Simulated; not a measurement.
# CdTe: stress in a strained cell, part 2 of 2

Aim: deform CdTe (zz strain of +3 %) and compute stress, forces and field gradients with LAPW, PAW and all-electron datasets made for the crystal.

DFT PBE; a Materials Project cell. «Crystal datasets» are all-electron PAW datasets made for this crystal. Earlier steps stand in the parts before.

### 4 Frozen-core PAW

Contents of input.yaml:

```yaml
crystal:
  lattice:
    - [4.6246684451, 0.0, 0.0]
    - [-2.3123342226, 4.0050803575, 0.0]
    - [0.0, 0.0, 10.81497528]
  atoms:
    - { symbol: Cd, position: [0.0, 0.493627, 0.6666666667] }
    - { symbol: Cd, position: [0.506373, 0.506373, 0.0] }
    - { symbol: Cd, position: [0.493627, 0.0, 0.3333333333] }
    - { symbol: Te, position: [0.0, 0.497123, 0.1666666667] }
    - { symbol: Te, position: [0.502877, 0.502877, 0.5] }
    - { symbol: Te, position: [0.497123, 0.0, 0.8333333333] }
kpoints:
  mp_grid: { grid: [9, 9, 4] }
scf:
  occupations: { method: fermi_dirac, width: 0.03 }
hamiltonian:
  xc: pbe
  pseudopotentials: { kind: paw }
output:
  forces: true
  stress: true
  eigenvalues: true
  efg: { contact_densities: true }
```

Launch:

```console
> dft run input.yaml --threads 2 --pin off --max-ram 6144MiB --backend cpu --events-out ev --progress --plain --runs-dir out
```

Output:

```text
Cd, Te: output.efg is read without spin–orbit coupling, which moves field gradients at and beside such atoms by some per cent and up to a factor of two; PAW files take it under magnetization.noncollinear and magnetization.spin_orbit
Engine: dft
Pseudopotentials: kind: paw
Pseudopotential: Cd, paw, valence charge 20, recommended cutoff 420 eV (normal)
Pseudopotential: Te, paw, valence charge 16, recommended cutoff 420 eV (normal)
Functional definition: PBE
  parameter kappa = 0.804
  parameter beta = 0.06672455060314922
  exchange = pbe_x(kappa = kappa, mu = beta*pi^2/3)
  correlation = pbe_c(beta = beta)
Crystal: 6 atoms, lattice volume = 200.317 Å³
Basis set: ecut = 420 eV, 3979 PW (Γ), exchange–correlation on 64×64×150 points (8 copies of the dense FFT grid, shifted against one another)
Bands: 65, of which v1, the nominal top of the filled ones, is band 54 counted from 1 (53 counted from 0)
Symmetry: 6 space group operations
Space group: P3121 (ITA 152), of the structure as read, at distance tolerance 5.9e-5 Å
k-points: 43 of 324 (time reversal used)
Non-local potential: Cd, projectors of the file, l = 0: 3, l = 1: 2, l = 2: 2, l = 3: 1
Non-local potential: Te, projectors of the file, l = 0: 2, l = 1: 2, l = 2: 2, l = 3: 2
PAW form: soft (Blöchl's): semilocal exchange-correlation on the pseudo side does not see the compensation charge
PAW one-centre angular grid: Cd, 590 points (default); XC on 64 Gauss nodes
PAW one-centre angular grid: Te, 590 points (default); XC on 64 Gauss nodes
Initial density: superposition of atomic densities (neutral atoms: chi_scale 0, normalization atom), corrected by the library's trained network
Initial wavefunctions: pseudopotential atomic-orbital guess
Functional: x = pbe(κ = 0.804, μ = 0.2195149727645171), c = pbe(β = 0.06672455060314922)
SCF iter   1: F=—  HF=-45705.333362 eV  |F-HF|=—  |Δ(HF+E_count)|=         —  Δρ=1.16e-3  dr2=4.09e-3  ethr=1.77e-3  ⟨swp⟩=7.2  Hψ=10752  notcnv=0  defer=25
preconditioner: auto → Resta (q_TF=auto, 2.461 Å⁻¹)  ε∞=4.2  [insulator: Δε(μ)=0.111 eV  Ē_g=10.827 eV  σ=0.030 eV  W_gap=0.68  n_scr=50 (ndim 8)  ℏωp=19.3 eV  f_vac=0.069  D(μ)=0.09/eV (n_scr^D=0)  ε∞_Penn≈4.2]
SCF iter   2: F=—  HF=-45705.334106 eV  |F-HF|=—  |Δ(HF+E_count)|=   7.45e-4  Δρ=6.93e-4  dr2=1.45e-3  ethr=3.79e-6  ⟨swp⟩=3.2  Hψ=5377  notcnv=0  defer=168
SCF iter   3: F=—  HF=-45705.334348 eV  |F-HF|=—  |Δ(HF+E_count)|=   2.42e-4  Δρ=2.74e-4  dr2=1.15e-4  ethr=1.34e-6  ⟨swp⟩=2.0  Hψ=3773  notcnv=0  defer=87
automatic band count: iteration 3 solves 63 bands in place of 65: the levels show a gap, and the empty bands left out lie too high to hold charge; the band table lists the bands solved (type scf.n_extra_bands for more)
SCF iter   4: F=—  HF=-45705.334330 eV  |F-HF|=—  |Δ(HF+E_count)|=   1.79e-5  Δρ=9.12e-5  dr2=1.86e-5  ethr=1.07e-7  ⟨swp⟩=2.1  Hψ=4562  notcnv=0  defer=87
SCF iter   5: F=—  HF=-45705.334463 eV  |F-HF|=—  |Δ(HF+E_count)|=   1.33e-4  Δρ=3.28e-5  dr2=2.61e-6  ethr=1.72e-8  ⟨swp⟩=2.0  Hψ=3765  notcnv=0  defer=87
SCF iter   6: F=—  HF=-45705.334464 eV  |F-HF|=—  |Δ(HF+E_count)|=   1.41e-6  Δρ=8.56e-6  dr2=2.00e-7  ethr=2.41e-9  ⟨swp⟩=2.0  Hψ=3807  notcnv=0  defer=87
SCF iter   7: F=-45705.334465 eV  HF=-45705.334465 eV  |F-HF|=1.75e-8  |Δ(HF+E_count)|=   1.44e-7  Δρ=4.52e-6  dr2=5.74e-8  ethr=9.26e-11  ⟨swp⟩=10.0  Hψ=10703  notcnv=0
SCF 1 converged in 7 iterations: F = -45705.334465 eV  dr2 = 5.74e-8
SCF converged after 7 iterations
Free energy (F): -45705.334465 eV
Harris-Foulkes:  -45705.334465 eV  (|F-HF|=1.75e-8)
Internal energy: -45705.334125 eV  (E = F + TS)
E sigma→0 (E₀):  -45705.334295 eV
Entropy (-TS):   -0.000339 eV (-0.057 meV/atom)
Fermi energy:    7.782265 eV
--- Per-component energies (eV) ---
  E_band       = -2338.205865
  E_kinetic    = 2051.817961
  E_local      = -15418.425014  (includes V_loc(G=0)·N_el)
  E_nonlocal   = -830.129016
  E_hartree    = 7797.654338
  E_xc         = -900.083463
  E_vxc        = -973.219768  (∫ρ·V_xc dr)
  E_paw        = -26238.494771  (= ΣΔE_a)
  E_vpaw       = -2763.568341  (= ΣTr[D̂ρ^β])
  E_aug_tail   = -0.000487  (compensation charges beyond the density's cutoff)
  E_ewald      = -12167.673673
  E_smearing   = -0.000339  (= −TS)
  E_closure    = 0.000000  (closes the sum)
  Σ components = -45705.334465   (vs F -45705.334465, Δ=0.00e0)
--- Forces (eV/Å), atoms counted from 1 ---
  atom   1  Cd    -0.00087188     0.00151014     0.00000000
  atom   2  Cd    -0.00087188    -0.00151014     0.00000000
  atom   3  Cd     0.00174376     0.00000000     0.00000000
  atom   4  Te    -0.00491969     0.00852115     0.00000000
  atom   5  Te    -0.00491969    -0.00852115    -0.00000000
  atom   6  Te     0.00983938     0.00000000    -0.00000000
  max |Σ_I F_I| component: 3.12e-17 eV/Å
--- Stress (GPa, compression-positive) ---
       -1.001480       0.000000      -0.000000
        0.000000      -1.001480      -0.000000
       -0.000000      -0.000000      -1.984391
  P = ⅓ Tr σ = -1.3291 GPa (-13.291 kbar)
--- PAW observables at the nuclei: V_zz in 10²¹ V/m², potentials from the cell's mean, atoms counted from 1 ---
  atom   1  Cd V_zz =    +7.063125   η = 0.3588   by run symmetry: allowed
            electrostatic potential = -7704.562133 V   contact ρ = 1035921.000720 e/Å³
  atom   2  Cd V_zz =    +7.063125   η = 0.3588   by run symmetry: allowed
            electrostatic potential = -7704.562133 V   contact ρ = 1035921.000720 e/Å³
  atom   3  Cd V_zz =    +7.063125   η = 0.3588   by run symmetry: allowed
            electrostatic potential = -7704.562133 V   contact ρ = 1035921.000724 e/Å³
  atom   4  Te V_zz =   -15.253269   η = 0.3741   by run symmetry: allowed
            electrostatic potential = -8646.714515 V   contact ρ = 1468728.715190 e/Å³
  atom   5  Te V_zz =   -15.253269   η = 0.3741   by run symmetry: allowed
            electrostatic potential = -8646.714515 V   contact ρ = 1468728.715190 e/Å³
  atom   6  Te V_zz =   -15.253269   η = 0.3741   by run symmetry: allowed
            electrostatic potential = -8646.714515 V   contact ρ = 1468728.715178 e/Å³
--- Band table (eV; the first three rows and the last of 43) ---
  k-point 0: bands = ["-94.4345", "-94.4345", "-94.4345", "-55.5123", "-55.5123", "-55.5123", "-55.4908", "-55.4908", "-55.4908", "-55.4879", "-55.4879", "-55.4878", "-28.3160", "-28.3160", "-28.3152", "-28.3102", "-28.3101", "-28.3101", "-28.2719", "-28.2719", "-28.2718", "-28.2589", "-28.2584", "-28.2584", "-28.2488", "-28.2482", "-28.2482", "-3.3074", "-2.7840", "-2.7840", "-0.5419", "-0.5419", "-0.4295", "-0.4083", "-0.4083", "-0.3780", "-0.3663", "-0.3453", "-0.3453", "-0.3383", "-0.3316", "-0.3316", "-0.2861", "-0.2020", "-0.2020", "3.9849", "3.9849", "6.2085", "7.3215", "7.3215", "7.3722", "7.3722", "7.5002", "7.6087", "7.7186", "10.3055", "10.3055", "11.8914", "11.8914", "12.7301", "12.7301", "13.8899", "14.0538"]
  k-point 1: bands = ["-94.4345", "-94.4345", "-94.4345", "-55.5123", "-55.5123", "-55.5123", "-55.4908", "-55.4908", "-55.4908", "-55.4879", "-55.4878", "-55.4878", "-28.3162", "-28.3157", "-28.3152", "-28.3102", "-28.3101", "-28.3101", "-28.2719", "-28.2719", "-28.2718", "-28.2588", "-28.2585", "-28.2582", "-28.2487", "-28.2484", "-28.2481", "-3.2653", "-2.9723", "-2.6354", "-0.5786", "-0.4897", "-0.4272", "-0.4174", "-0.4077", "-0.3937", "-0.3641", "-0.3520", "-0.3460", "-0.3406", "-0.3398", "-0.3134", "-0.2813", "-0.2413", "-0.1528", "3.4461", "4.7611", "6.2950", "6.6682", "6.9110", "7.3550", "7.3986", "7.4861", "7.6724", "8.5966", "9.9669", "10.4831", "11.4911", "12.4863", "12.5347", "13.2332", "13.3131", "13.7884"]
  k-point 2: bands = ["-94.4345", "-94.4345", "-94.4345", "-55.5123", "-55.5123", "-55.5123", "-55.4908", "-55.4908", "-55.4908", "-55.4879", "-55.4878", "-55.4878", "-28.3163", "-28.3154", "-28.3154", "-28.3102", "-28.3102", "-28.3101", "-28.2720", "-28.2718", "-28.2718", "-28.2587", "-28.2587", "-28.2582", "-28.2486", "-28.2486", "-28.2480", "-3.1461", "-3.1461", "-2.5784", "-0.5919", "-0.4353", "-0.4353", "-0.4220", "-0.4190", "-0.4190", "-0.3589", "-0.3589", "-0.3444", "-0.3444", "-0.3389", "-0.3066", "-0.2666", "-0.2666", "-0.1275", "3.2491", "5.6801", "5.6801", "6.5437", "6.5437", "7.3528", "7.4434", "7.4434", "7.8111", "9.3915", "9.3915", "10.5473", "11.3407", "12.6685", "12.7993", "13.2126", "13.2126", "13.9061"]
  k-point 42: bands = ["-94.4345", "-94.4345", "-94.4345", "-55.5123", "-55.5123", "-55.5123", "-55.4908", "-55.4908", "-55.4908", "-55.4879", "-55.4879", "-55.4878", "-28.3162", "-28.3162", "-28.3154", "-28.3098", "-28.3098", "-28.3098", "-28.2716", "-28.2715", "-28.2715", "-28.2589", "-28.2585", "-28.2585", "-28.2482", "-28.2480", "-28.2480", "-2.6928", "-2.6928", "-2.6737", "-0.5355", "-0.4030", "-0.4030", "-0.3849", "-0.3829", "-0.3829", "-0.3633", "-0.3251", "-0.3251", "-0.3007", "-0.3007", "-0.2906", "-0.0779", "0.0908", "0.0908", "3.3616", "4.3017", "4.3017", "5.3788", "5.3788", "5.5189", "5.5189", "6.3950", "7.1853", "10.0668", "10.0668", "10.3737", "11.6014", "12.1926", "12.1926", "12.8473", "13.9488", "14.0841"]
```

Wall time 26 s (2 threads of Arm Neoverse V1, shared host); peak memory 0.69 GiB.

Read from it: pressure -1.33 GPa; no gap; largest force 0.010 eV/Å; Vzz Cd1 7.06 (η = 0.36), Te4 -15.25 (η = 0.37) (10²¹ V/m²).

### 5 All-electron PAW on datasets made for the crystal

input.yaml, as its differences from that of step 4:

```diff
@@ -18,3 +18,3 @@
   xc: pbe
-  pseudopotentials: { kind: paw }
+  pseudopotentials: { kind: all_electron, datasets: crystal }
 output:
```

Launch:

```console
> dft run input.yaml --threads 2 --pin off --max-ram 6144MiB --backend cpu --events-out ev --progress --plain --runs-dir out
```

Output:

```text
hamiltonian.pseudopotentials.datasets: crystal makes datasets for this crystal and solves the spheres of its atoms anew in each pass: cutoff 240.0 eV, the density's 960.0 eV; for an error of 0.50 meV an atom under PBE, 3.0 meV for the cell; an energy difference from a run of another recipe may be off by several times the error for the cell, under r2SCAN by more, where some 0.1 meV an atom stays at smaller errors; Cd in spheres of 1.376 Å, 12 of its electrons in bands, 8 on its site; Te in spheres of 1.376 Å, 6 of its electrons in bands, 10 on its site; only band paths and densities of states list, in semicore columns, the levels of the semicore shells that are solved separately: 4s of Cd, 4p of Cd, 4d of Te
Cd, Te: output.efg is read without spin–orbit coupling, which moves field gradients at and beside such atoms by some per cent and up to a factor of two; PAW files take it under magnetization.noncollinear and magnetization.spin_orbit
[... 2 set-up lines as earlier in the session ...]
Pseudopotential: Cd, paw, valence charge 20, recommended cutoff 240 eV (normal), Koelling and Harmon's equation, gaussian nucleus
Pseudopotential: Te, paw, valence charge 16, recommended cutoff 240 eV (normal), Koelling and Harmon's equation, gaussian nucleus
[... 5 set-up lines as earlier in the session ...]
Crystal: 6 atoms, lattice volume = 200.317 Å³
Basis set: ecut = 240 eV, 1665 PW (Γ), exchange–correlation on 48×48×120 points (8 copies of the dense FFT grid, shifted against one another)
Bands: 33, of which v1, the nominal top of the filled ones, is band 27 counted from 1 (26 counted from 0)
[... 2 set-up lines as earlier in the session ...]
k-points: 43 of 324 (time reversal used)
Non-local potential: Cd, projectors of the file, l = 0: 1, l = 1: 1, l = 2: 2
Non-local potential: Te, projectors of the file, l = 0: 1, l = 1: 1
[... 1 set-up line as earlier in the session ...]
PAW one-centre angular grid: Cd, 590 points (default); XC on its mesh's 1869 points in the sphere
PAW one-centre angular grid: Te, 110 points (default); XC on its mesh's 1857 points in the sphere
Initial density: superposition of atomic densities (neutral atoms: chi_scale 0, normalization atom)
[... 2 set-up lines as earlier in the session ...]
iter 1 solved again at ethr=4.61e-3 eV; its pass at ethr=1.00e-1 eV (dr2=2.49e0 eV) is discarded
SCF iter   1: F=—  HF=-1011362.310319 eV  |F-HF|=—  |Δ(HF+E_count)|=         —  Δρ=2.33e-2  dr2=2.49e0  ethr=4.61e-3  ⟨swp⟩=4.8  Hψ=7599  notcnv=0
preconditioner: auto → Resta (q_TF=auto, 2.193 Å⁻¹)  ε∞=5.5  [insulator: Δε(μ)=0.288 eV  Ē_g=9.054 eV  σ=0.030 eV  W_gap=0.98  n_scr=36 (ndim 8)  ℏωp=19.3 eV  f_vac=0.000  D(μ)=0.00/eV (n_scr^D=0)  ε∞_Penn≈5.5]
SCF iter   2: F=—  HF=-1011361.635418 eV  |F-HF|=—  |Δ(HF+E_count)|=   6.75e-1  Δρ=1.21e-2  dr2=5.17e-1  ethr=4.61e-3  ⟨swp⟩=3.1  Hψ=2937  notcnv=0  defer=3
preconditioner: auto → Kerker (q_TF=auto, 2.193 Å⁻¹)  [metal: Δε(μ)=0.043 eV  Ē_g=9.313 eV  σ=0.030 eV  W_gap=0.34  n_scr=36 (ndim 8)  ℏωp=19.3 eV  f_vac=0.000  D(μ)=0.10/eV (n_scr^D=0)]
iter 3 solved again at ethr=7.70e-5 eV; its pass at ethr=9.58e-4 eV (dr2=4.16e-2 eV) is discarded
SCF iter   3: F=—  HF=-1011361.524285 eV  |F-HF|=—  |Δ(HF+E_count)|=   1.11e-1  Δρ=4.03e-3  dr2=4.05e-2  ethr=7.70e-5  ⟨swp⟩=2.4  Hψ=6584  notcnv=0  defer=11
SCF iter   4: F=—  HF=-1011361.521252 eV  |F-HF|=—  |Δ(HF+E_count)|=   3.03e-3  Δρ=1.92e-3  dr2=5.37e-3  ethr=7.50e-5  ⟨swp⟩=3.2  Hψ=3612  notcnv=0  defer=9
SCF iter   5: F=—  HF=-1011361.527148 eV  |F-HF|=—  |Δ(HF+E_count)|=   5.90e-3  Δρ=5.59e-4  dr2=6.07e-4  ethr=9.95e-6  ⟨swp⟩=3.0  Hψ=2732  notcnv=0  defer=2
SCF iter   6: F=—  HF=-1011361.527406 eV  |F-HF|=—  |Δ(HF+E_count)|=   2.57e-4  Δρ=2.84e-4  dr2=1.76e-4  ethr=1.12e-6  ⟨swp⟩=2.2  Hψ=3014  notcnv=0  defer=2
SCF iter   7: F=—  HF=-1011361.527529 eV  |F-HF|=—  |Δ(HF+E_count)|=   1.23e-4  Δρ=6.49e-5  dr2=8.01e-6  ethr=3.26e-7  ⟨swp⟩=3.0  Hψ=2944  notcnv=0  defer=1
SCF iter   8: F=—  HF=-1011361.527538 eV  |F-HF|=—  |Δ(HF+E_count)|=   9.92e-6  Δρ=2.44e-5  dr2=1.52e-6  ethr=1.48e-8  ⟨swp⟩=3.0  Hψ=3144  notcnv=0  defer=1
SCF iter   9: F=—  HF=-1011361.527539 eV  |F-HF|=—  |Δ(HF+E_count)|=   8.90e-7  Δρ=6.05e-6  dr2=1.02e-7  ethr=2.81e-9  ⟨swp⟩=3.0  Hψ=3627  notcnv=0  defer=1
SCF iter  10: F=-1011361.527539 eV  HF=-1011361.527539 eV  |F-HF|=5.36e-9  |Δ(HF+E_count)|=   1.25e-7  Δρ=2.49e-6  dr2=1.82e-8  ethr=1.89e-10  ⟨swp⟩=3.0  Hψ=3015  notcnv=0
SCF 1 converged in 10 iterations: F = -1011361.527539 eV  dr2 = 1.82e-8
  Residual-converged pass: ⟨swp⟩=3.0  Hψ=3345  notcnv=0  max |occ|·‖R‖ = 6.6e-6 eV (tolerance 6.7e-6 eV)  dr2=1.83e-8  dr2_onsite=3.16e-9  max |Δocc| = 1.8e-11
SCF converged after 10 iterations
Free energy (F): -1011361.527539 eV
Harris-Foulkes:  -1011361.527539 eV  (|F-HF|=5.36e-9)
Internal energy: -1011361.527201 eV  (E = F + TS)
E sigma→0 (E₀):  -1011361.527370 eV
Entropy (-TS):   -0.000338 eV (-0.056 meV/atom)
Past the cutoff: the bands carry plane waves up to 1.75 times it, of which those up to 1.5 times it add -0.000376 eV an atom, each by itself; the spheres take 0.000417 eV an atom off the energy for waves past 1.75 times it
By the cutoff:   a pressure is off by up to 0.007 GPa (1.2 times the spheres' own share and the shells' term, over an atom's volume, and 0.004 GPa: a bound that held against runs at twice the plane waves)
Past the cutoffs: a stress includes 0.0018 GPa for waves and charges beyond them, in addition to the slope of what the spheres take
In the spheres:  the bands' charges fall short by 4.2e-6 e at most (sound up to 1e-3), those of shells solved beside the bands by 3.5e-7 e (sound up to 5e-4)
Fermi energy:    9.172104 eV
--- Per-component energies (eV) ---
  The terms above E_closure are by the made datasets' own strengths, without shells solved beside the bands.
--- Forces (eV/Å), atoms counted from 1 ---
  atom   1  Cd    -0.00085663     0.00148373     0.00000000
  atom   2  Cd    -0.00085663    -0.00148373     0.00000000
  atom   3  Cd     0.00171326     0.00000000     0.00000000
  atom   4  Te    -0.00488842     0.00846700     0.00000000
  atom   5  Te    -0.00488842    -0.00846700     0.00000000
  atom   6  Te     0.00977684     0.00000000     0.00000000
  max |Σ_I F_I| component: 7.17e-17 eV/Å
--- Stress (GPa, compression-positive) ---
       -0.992735       0.000000      -0.000000
        0.000000      -0.992735      -0.000000
       -0.000000      -0.000000      -1.972330
  P = ⅓ Tr σ = -1.3193 GPa (-13.193 kbar)
  It holds what live shells' own plane waves past their cutoff add
--- PAW observables at the nuclei: V_zz in 10²¹ V/m², potentials from the cell's mean, atoms counted from 1 ---
  atom   1  Cd V_zz =    +7.124903   η = 0.3598   by run symmetry: allowed
            electrostatic potential = -7704.495654 V   contact ρ = 1035901.459709 e/Å³
  atom   2  Cd V_zz =    +7.124903   η = 0.3598   by run symmetry: allowed
            electrostatic potential = -7704.495654 V   contact ρ = 1035901.459709 e/Å³
  atom   3  Cd V_zz =    +7.124903   η = 0.3598   by run symmetry: allowed
            electrostatic potential = -7704.495655 V   contact ρ = 1035901.459721 e/Å³
  atom   4  Te V_zz =   -15.023172   η = 0.3714   by run symmetry: allowed
            electrostatic potential = -8646.709978 V   contact ρ = 1468569.942804 e/Å³
  atom   5  Te V_zz =   -15.023172   η = 0.3714   by run symmetry: allowed
            electrostatic potential = -8646.709978 V   contact ρ = 1468569.942804 e/Å³
  atom   6  Te V_zz =   -15.023172   η = 0.3714   by run symmetry: allowed
            electrostatic potential = -8646.709978 V   contact ρ = 1468569.942805 e/Å³
--- Band table (eV; the first three rows and the last of 43) ---
  k-point 0: bands = ["-1.9179", "-1.3945", "-1.3945", "0.8445", "0.8445", "0.9578", "0.9782", "0.9782", "1.0081", "1.0208", "1.0417", "1.0417", "1.0477", "1.0553", "1.0553", "1.1012", "1.1853", "1.1853", "5.3743", "5.3743", "7.5988", "8.7115", "8.7115", "8.7604", "8.7604", "8.8884", "8.9985", "9.1078", "11.6952", "11.6952"]
  k-point 1: bands = ["-1.8758", "-1.5829", "-1.2459", "0.8077", "0.8965", "0.9601", "0.9688", "0.9794", "0.9924", "1.0229", "1.0351", "1.0403", "1.0462", "1.0464", "1.0738", "1.1061", "1.1461", "1.2345", "4.8356", "6.1505", "7.6852", "8.0576", "8.3012", "8.7429", "8.7866", "8.8743", "9.0625", "9.9861", "11.3565", "11.8727"]
  k-point 2: bands = ["-1.7566", "-1.7566", "-1.1890", "0.7946", "0.9509", "0.9509", "0.9642", "0.9683", "0.9683", "1.0282", "1.0282", "1.0415", "1.0415", "1.0481", "1.0807", "1.1208", "1.1208", "1.2598", "4.6385", "7.0695", "7.0695", "7.9339", "7.9339", "8.7407", "8.8316", "8.8316", "9.2012", "10.7811", "10.7811", "11.9371"]
  k-point 42: bands = ["-1.3036", "-1.3036", "-1.2842", "0.8510", "0.9840", "0.9840", "1.0023", "1.0040", "1.0040", "1.0239", "1.0621", "1.0621", "1.0854", "1.0854", "1.0953", "1.3093", "1.4775", "1.4775", "4.7513", "5.6909", "5.6909", "6.7682", "6.7682", "6.9084", "6.9084", "7.7832", "8.5751", "11.4563", "11.4563", "11.7636"]
```

Run time: 42 s. Hardware: 2 threads of Arm Neoverse V1, shared host; peak memory 1.2 GiB.

In short: pressure -1.32 GPa; no gap; largest force 0.010 eV/Å; Vzz Cd1 7.12 (η = 0.36), Te4 -15.02 (η = 0.37) (10²¹ V/m²).

### 6 Stress and forces compared

Stress (GPa, compression positive):

```
          method     xx     yy     zz    yz    xz    xy
            LAPW  -0.99  -0.99  -1.97  0.00  0.00  0.00
             PAW  -1.00  -1.00  -1.98  0.00  0.00  0.00
crystal datasets  -0.99  -0.99  -1.97  0.00  0.00  0.00
```

Forces (eV/Å):

```
atom  LAPW x  LAPW y  LAPW z   PAW x   PAW y  PAW z  crystal datasets x  crystal datasets y  crystal datasets z
 Cd1  -0.001   0.001   0.000  -0.001   0.002  0.000              -0.001               0.001               0.000
 Cd2  -0.001  -0.001   0.000  -0.001  -0.002  0.000              -0.001              -0.001               0.000
 Cd3   0.002   0.000   0.000   0.002   0.000  0.000               0.002               0.000               0.000
 Te4  -0.005   0.008   0.000  -0.005   0.009  0.000              -0.005               0.008               0.000
 Te5  -0.005  -0.008   0.000  -0.005  -0.009  0.000              -0.005              -0.008               0.000
 Te6   0.010   0.000   0.000   0.010   0.000  0.000               0.010               0.000               0.000
```

| method | pressure (GPa) | largest force (eV/Å) | Vzz Cd1 (10²¹ V/m²) | Vzz Te4 (10²¹ V/m²) | SCF cycles, all passes |
| --- | --- | --- | --- | --- | --- |
| LAPW | -1.32 | 0.010 | – | – | 10 |
| PAW | -1.33 | 0.010 | 7.06 | -15.25 | 7 |
| crystal datasets | -1.32 | 0.010 | 7.12 | -15.02 | 10 |

### 7 Results

What follows sums up all 2 parts.

| quantity | value |
| --- | --- |
| pressure | LAPW -1.32, PAW -1.33, crystal datasets -1.32 GPa |
| largest shear or deviatoric stress (LAPW) | 0.65 GPa |

In words: The largest part of the stress beyond the pressure is 0.65 GPa in size, in the zz component; the atoms are carried along and not relaxed. No run of the undeformed cell stands beside it, so the pressure holds what the given cell had before the change. PAW: stress within 0.01 GPa of LAPW. Crystal datasets: stress within 0.01 GPa of LAPW. Spin-orbit coupling is left out, though the cell holds Te; in elements this heavy it can shift bands and gaps by tenths of an eV.
